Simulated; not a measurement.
# TiRh: elastic constants

This session takes TiRh and sets out to find the equilibrium cell, relax to small forces and stress and compute the elastic constants.

Computed with an electronic-structure code (DFT PBE, scalar-relativistic, plane waves, PAW, unless a step's input says otherwise).

## Step 1: The system as given

It takes space group P4/mmm (No. 123, tetragonal). The conventional cell has a = 2.988 Å, b = 2.988 Å, c = 3.350 Å, α = 90.00°, β = 90.00°, γ = 90.00°. Ti (site symmetry 4/mmm) has 8 Rh at 2.70 Å and 4 Ti at 2.99 Å as nearest neighbours. Around Rh (site symmetry 4/mmm) lie 8 Ti at 2.70 Å and 4 Rh at 2.99 Å.

As a file:

```
Ti Rh
1.0
     2.98800    0.00000    0.00000
     0.00000    2.98800    0.00000
     0.00000    0.00000    3.35000
Ti Rh
1 1
Direct
  0.50000 0.50000 0.50000
  0.00000 0.00000 0.00000
```

The structure comes from the Crystallography Open Database.

## Step 2: A first look at the start

Contents of input.yaml:

```yaml
crystal:
  lattice:
    - [2.988, 0.0, 0.0]
    - [0.0, 2.988, 0.0]
    - [0.0, 0.0, 3.35]
  atoms:
    - { symbol: Ti, position: [0.5, 0.5, 0.5] }
    - { symbol: Rh, position: [0.0, 0.0, 0.0] }
basis:
  ecutwfc: 420
kpoints:
  mp_grid: { grid: [6, 6, 6] }
hamiltonian:
  xc: pbe
scf:
  occupations: { method: gaussian, width: 0.1 }
output:
  forces: true
  stress: true
  eigenvalues: true
```

The run is started by

```console
$ dft run input.yaml --threads 1 --pin off --max-ram 2560MiB --backend cpu --events-out ev --progress --plain --runs-dir out
```

Standard output, cut to the lines that bear on the results:

```text
[...]
SCF converged after 6 iterations
Free energy (F): -8904.007130 eV
[...]
E sigma→0 (E₀):  -8903.998450 eV
Entropy (-TS):   -0.017360 eV (-8.680 meV/atom)
Fermi energy:    18.508767 eV
[...]
--- Forces (eV/Å), atoms counted from 1 ---
  atom   1  Ti     0.00000000     0.00000000     0.00000000
  atom   2  Rh    -0.00000000     0.00000000     0.00000000
[...]
--- Stress (GPa, compression-positive) ---
        0.553443       0.000000       0.000000
        0.000000       0.553443       0.000000
        0.000000       0.000000       0.920840
  P = ⅓ Tr σ = 0.6759 GPa (6.759 kbar)
--- Band table (eV; the first three rows and the last of 40) ---
  k-point 0: bands = ["-60.3912", "-38.9575", "-28.2732", "-28.2318", "-28.2318", "-15.1584", "-15.0564", "-15.0564", "11.0537", "13.2803", "13.4163", "16.0287", "16.0287", "16.7028", "18.8006", "19.6946", "20.9966", "21.0915", "21.0915"]
[...]
```

Wall time 2.2 s (1 thread of Arm Neoverse N1, shared host); peak memory 0.29 GiB.

The probe gives pressure 0.7 GPa, largest force 0.00 eV/Å, gap on this mesh none (metal). By this gap the next run takes a mesh of 14×14×12.

## Step 3: Full relaxation

Changes to input.yaml since step 2:

```diff
@@ -11,3 +11,3 @@
 kpoints:
-  mp_grid: { grid: [6, 6, 6] }
+  mp_grid: { grid: [14, 14, 12] }
 hamiltonian:
@@ -20 +20,10 @@
   eigenvalues: true
+  write_density: true
+  write_potential: true
+  elf: true
+  volumetric_format: npy
+relax:
+  adjacent_minimum: "off"
+  f_tol: 0.005
+  max_steps: 80
+  cell: { stress_tol: 0.05 }
```

The run is started by

```console
$ dft run input.yaml --threads 1 --pin off --max-ram 2560MiB --backend cpu --events-out ev --progress --plain --runs-dir out
```

Standard output, cut to the lines that bear on the results:

```text
Warning: RAYON_NUM_THREADS=1 ignored (pool sized by the plan → 1); use --threads N
[...]
Pseudopotentials: kind: paw
Pseudopotential: Ti, paw, valence charge 12, recommended cutoff 420 eV (normal), Ti.paw
Pseudopotential: Rh, paw, valence charge 17, recommended cutoff 420 eV (normal), Rh.paw
Functional definition: PBE
[...]
Crystal: 2 atoms, lattice volume = 29.909 Å³
Basis set: ecut = 420 eV, 575 PW (Γ), exchange–correlation on 40×40×48 points (8 copies of the dense FFT grid, shifted against one another)
Bands: 19, of which v1, the nominal top of the filled ones, is band 15 counted from 1 (14 counted from 0)
Symmetry: 16 space group operations
Space group: P4/mmm (ITA 123), of the structure as read, at distance tolerance 3.1e-5 Å
k-points: 252 of 2352
[...]
SCF iter   1: F=—  HF=-8904.037115 eV  |F-HF|=—  |Δ(HF+E_count)|=         —  Δρ=4.38e-3  dr2=1.60e-3  ethr=1.77e-3  ⟨swp⟩=4.2  Hψ=18570  notcnv=0
[...]
--- Stress (GPa, compression-positive) ---
       -0.021091       0.000000       0.000000
        0.000000      -0.021091       0.000000
        0.000000       0.000000       0.015370
  P = ⅓ Tr σ = -0.0089 GPa (-0.089 kbar)
--- Band table (eV; the first three rows and the last of 252) ---
  k-point 0: bands = ["-60.4227", "-39.0207", "-28.3011", "-28.2591", "-28.2591", "-15.2293", "-15.1073", "-15.1073", "11.0189", "13.2425", "13.4015", "15.9902", "15.9902", "16.7772", "18.6249", "19.6631", "20.9372", "21.0446", "21.0446"]
[...]
--- Relaxed structure (4 steps of the walk, 4 accepted, 1 SCFs on fresh bases) ---
  F+E_penalty+E_count = -8904.04055866 eV   max|allowed force component| = 1.578e-30 eV/Å   (the final SCF, on the basis selected at the relaxed cell)
  cell:  # Å, volume = 29.9685 Å³
    - [2.966008939448348, 1.8538976232494455e-34, 0.0]
    - [1.8538976232494455e-34, 2.966008939448348, 0.0]
    - [0.0, 0.0, 3.406597080579373]
  atoms:
    - { symbol: Ti, position: [0.5, 0.5, 0.5] }
    - { symbol: Rh, position: [2.014233961248364e-36, 7.868101411126422e-39, 0.0] }
```

It took 70 s on 1 thread of Arm Neoverse N1, shared host; peak memory 0.42 GiB.

Step by step:

```csv
step,energy from step 1 (eV/cell),largest force component (eV/Å),pressure (GPa),volume (Å³)
1,0.0000,0.0000,0.48,29.91
2,-0.0026,0.0000,-0.35,30.03
3,-0.0028,0.0000,0.35,29.91
4,-0.0030,0.0000,-0.01,29.97
5,-0.0030,0.0000,-0.01,29.97
```

Step 1 is the start. Step 5 repeats the geometry before it on a plane-wave basis chosen anew for that cell, so its energy need not be comparable with the rows above.

|  | before | after | change |
| --- | --- | --- | --- |
| a (Å) | 2.988 | 2.966 | -0.7 % |
| b (Å) | 2.988 | 2.966 | -0.7 % |
| c (Å) | 3.350 | 3.407 | +1.7 % |
| volume (Å³/atom) | 14.95 | 14.98 | +0.2 % |
| shortest distance (Å) | 2.696 | 2.702 | +0.2 % |
| space group (0.01 Å) | P4/mmm | P4/mmm | same |

The run keeps the 16 symmetry operations of the start, so it could not have lowered the symmetry.

Density in a lattice plane of the grid's cell (edges 2.97 and 3.41 Å, at 0.000 of the third edge), which holds Rh.

Values in e/Å³, 12 rows by 10 columns:
```
11.63  8.77  3.77  1.02  0.35  0.28  0.35  1.02  3.77  8.77
 5.52  4.15  1.72  0.60  0.30  0.26  0.30  0.60  1.72  4.15
 1.62  1.24  0.65  0.37  0.25  0.23  0.25  0.37  0.65  1.24
 0.43  0.39  0.31  0.25  0.21  0.20  0.21  0.25  0.31  0.39
 0.24  0.23  0.22  0.20  0.19  0.19  0.19  0.20  0.22  0.23
 0.19  0.19  0.19  0.19  0.18  0.18  0.18  0.19  0.19  0.19
 0.24  0.23  0.22  0.20  0.19  0.19  0.19  0.20  0.22  0.23
 0.43  0.39  0.31  0.25  0.21  0.20  0.21  0.25  0.31  0.39
 1.62  1.24  0.65  0.37  0.25  0.23  0.25  0.37  0.65  1.24
 5.52  4.15  1.72  0.60  0.30  0.26  0.30  0.60  1.72  4.15
11.63  8.77  3.77  1.02  0.35  0.28  0.35  1.02  3.77  8.77
15.13 11.27  4.88  1.29  0.37  0.29  0.37  1.29  4.88 11.27
```
Columns run along the first of these edges and rows up along the second, over one cell in 10 and 12 even steps from the bottom left corner. Atoms in the plane (fractional): Rh at (0.00, 0.00).

ELF in the same plane.

Ten even steps from '0' (0.22) to '9' (0.78):
```
99987410012100147899
99986310012100136899
88764200122210024678
65542101233321012455
33221112233322111223
00001122333332211000
00011222222222221100
11112222111112222111
11222221100011222221
22222221000001222222
11222221100011222221
11112222111112222111
00011222222222221100
00001122333332211000
33221112233322111223
65542101233321012455
88764200122210024678
99986310012100136899
99987410012100147899
99997410011100147999
```
Columns run along the first of these edges and rows up along the second, over one cell in 20 and 20 even steps from the bottom left corner. Atoms in the plane (fractional): Rh at (0.00, 0.00).

Both are smooth fields of the valence electrons: close to the nuclei they are not physical.

## Step 4: Relaxing to 0.001 eV/Å, with the smearing for a metal

Response functions are second derivatives at a minimum, so forces and stress are first brought close to zero on the mesh and occupations that the response runs use.

Contents of input.yaml:

```yaml
crystal:
  lattice:
    - [2.9660089394, 0.0, 0.0]
    - [0.0, 2.9660089394, 0.0]
    - [0.0, 0.0, 3.4065970806]
  atoms:
    - { symbol: Ti, position: [0.5, 0.5, 0.5] }
    - { symbol: Rh, position: [0.0, 0.0, 0.0] }
basis:
  ecutwfc: 420
kpoints:
  mp_grid: { grid: [14, 14, 12] }
hamiltonian:
  xc: pbe
scf:
  occupations: { method: fermi_dirac, width: 0.15 }
output:
  forces: true
  stress: true
  eigenvalues: true
relax:
  adjacent_minimum: "off"
  f_tol: 0.001
  max_steps: 60
  cell: { stress_tol: 0.01 }
```

The run is started by

```console
$ dft run input.yaml --threads 1 --pin off --max-ram 2560MiB --backend cpu --events-out ev --progress --plain --runs-dir out
```

Standard output, cut to the lines that bear on the results:

```text
Warning: RAYON_NUM_THREADS=1 ignored (pool sized by the plan → 1); use --threads N
band count auto-derived: 20 (N_el = 29.0; filled up to band 15; 19 by the electrons, moments and atoms)
[...]
Pseudopotentials: kind: paw
Pseudopotential: Ti, paw, valence charge 12, recommended cutoff 420 eV (normal), Ti.paw
Pseudopotential: Rh, paw, valence charge 17, recommended cutoff 420 eV (normal), Rh.paw
Functional definition: PBE
[...]
Crystal: 2 atoms, lattice volume = 29.969 Å³
Basis set: ecut = 420 eV, 575 PW (Γ), exchange–correlation on 40×40×48 points (8 copies of the dense FFT grid, shifted against one another)
Bands: 20, of which v1, the nominal top of the filled ones, is band 15 counted from 1 (14 counted from 0)
Symmetry: 16 space group operations
Space group: P4/mmm (ITA 123), of the structure as read, at distance tolerance 3.1e-5 Å
k-points: 252 of 2352
[...]
--- Stress (GPa, compression-positive) ---
        0.004232       0.000000       0.000000
        0.000000       0.004232       0.000000
        0.000000       0.000000      -0.006308
  P = ⅓ Tr σ = 0.0007 GPa (0.007 kbar)
--- Band table (eV; the first three rows and the last of 252) ---
  k-point 0: bands = ["-60.4676", "-39.0601", "-28.3526", "-28.3033", "-28.3033", "-15.2682", "-15.1518", "-15.1518", "10.9740", "13.2064", "13.3650", "15.9442", "15.9442", "16.7047", "18.6106", "19.6082", "20.8865", "20.9895", "20.9895", "24.5288"]
[...]
--- Relaxed structure (4 steps of the walk, 4 accepted, 1 SCFs on fresh bases) ---
  F+E_penalty+E_count = -8904.12490640 eV   max|allowed force component| = 5.128e-30 eV/Å   (the final SCF, on the basis selected at the relaxed cell)
  cell:  # Å, volume = 30.0460 Å³
    - [2.9744789263613542, 1.724099492222877e-34, 0.0]
    - [1.724099492222877e-34, 2.9744789263613542, 0.0]
    - [0.0, 0.0, 3.395973626014646]
  atoms:
    - { symbol: Ti, position: [0.5, 0.5, 0.5] }
    - { symbol: Rh, position: [-3.145210738984758e-35, -1.1414071230186624e-36, 0.0] }
```

It took 67 s on 1 thread of Arm Neoverse N1, shared host; peak memory 0.42 GiB.

Step by step:

```csv
step,energy from step 1 (eV/cell),largest force component (eV/Å),pressure (GPa),volume (Å³)
1,0.0000,0.0000,0.46,29.97
2,-0.0001,0.0000,-0.39,30.11
3,-0.0002,0.0000,-0.04,30.05
4,-0.0002,0.0000,0.00,30.05
5,-0.0003,0.0000,0.00,30.05
```

Step 1 is the start. Step 5 repeats the geometry before it on a plane-wave basis chosen anew for that cell, so its energy need not be comparable with the rows above.

|  | before | after | change |
| --- | --- | --- | --- |
| a (Å) | 2.966 | 2.974 | +0.3 % |
| b (Å) | 2.966 | 2.974 | +0.3 % |
| c (Å) | 3.407 | 3.396 | -0.3 % |
| volume (Å³/atom) | 14.98 | 15.02 | +0.3 % |
| shortest distance (Å) | 2.702 | 2.703 | 0.0 % |
| space group (0.01 Å) | P4/mmm | P4/mmm | same |

Forces and stress were held to the start's 16 operations: a distortion of lower symmetry was not tested.

(Part 1 of 2 ends here.)
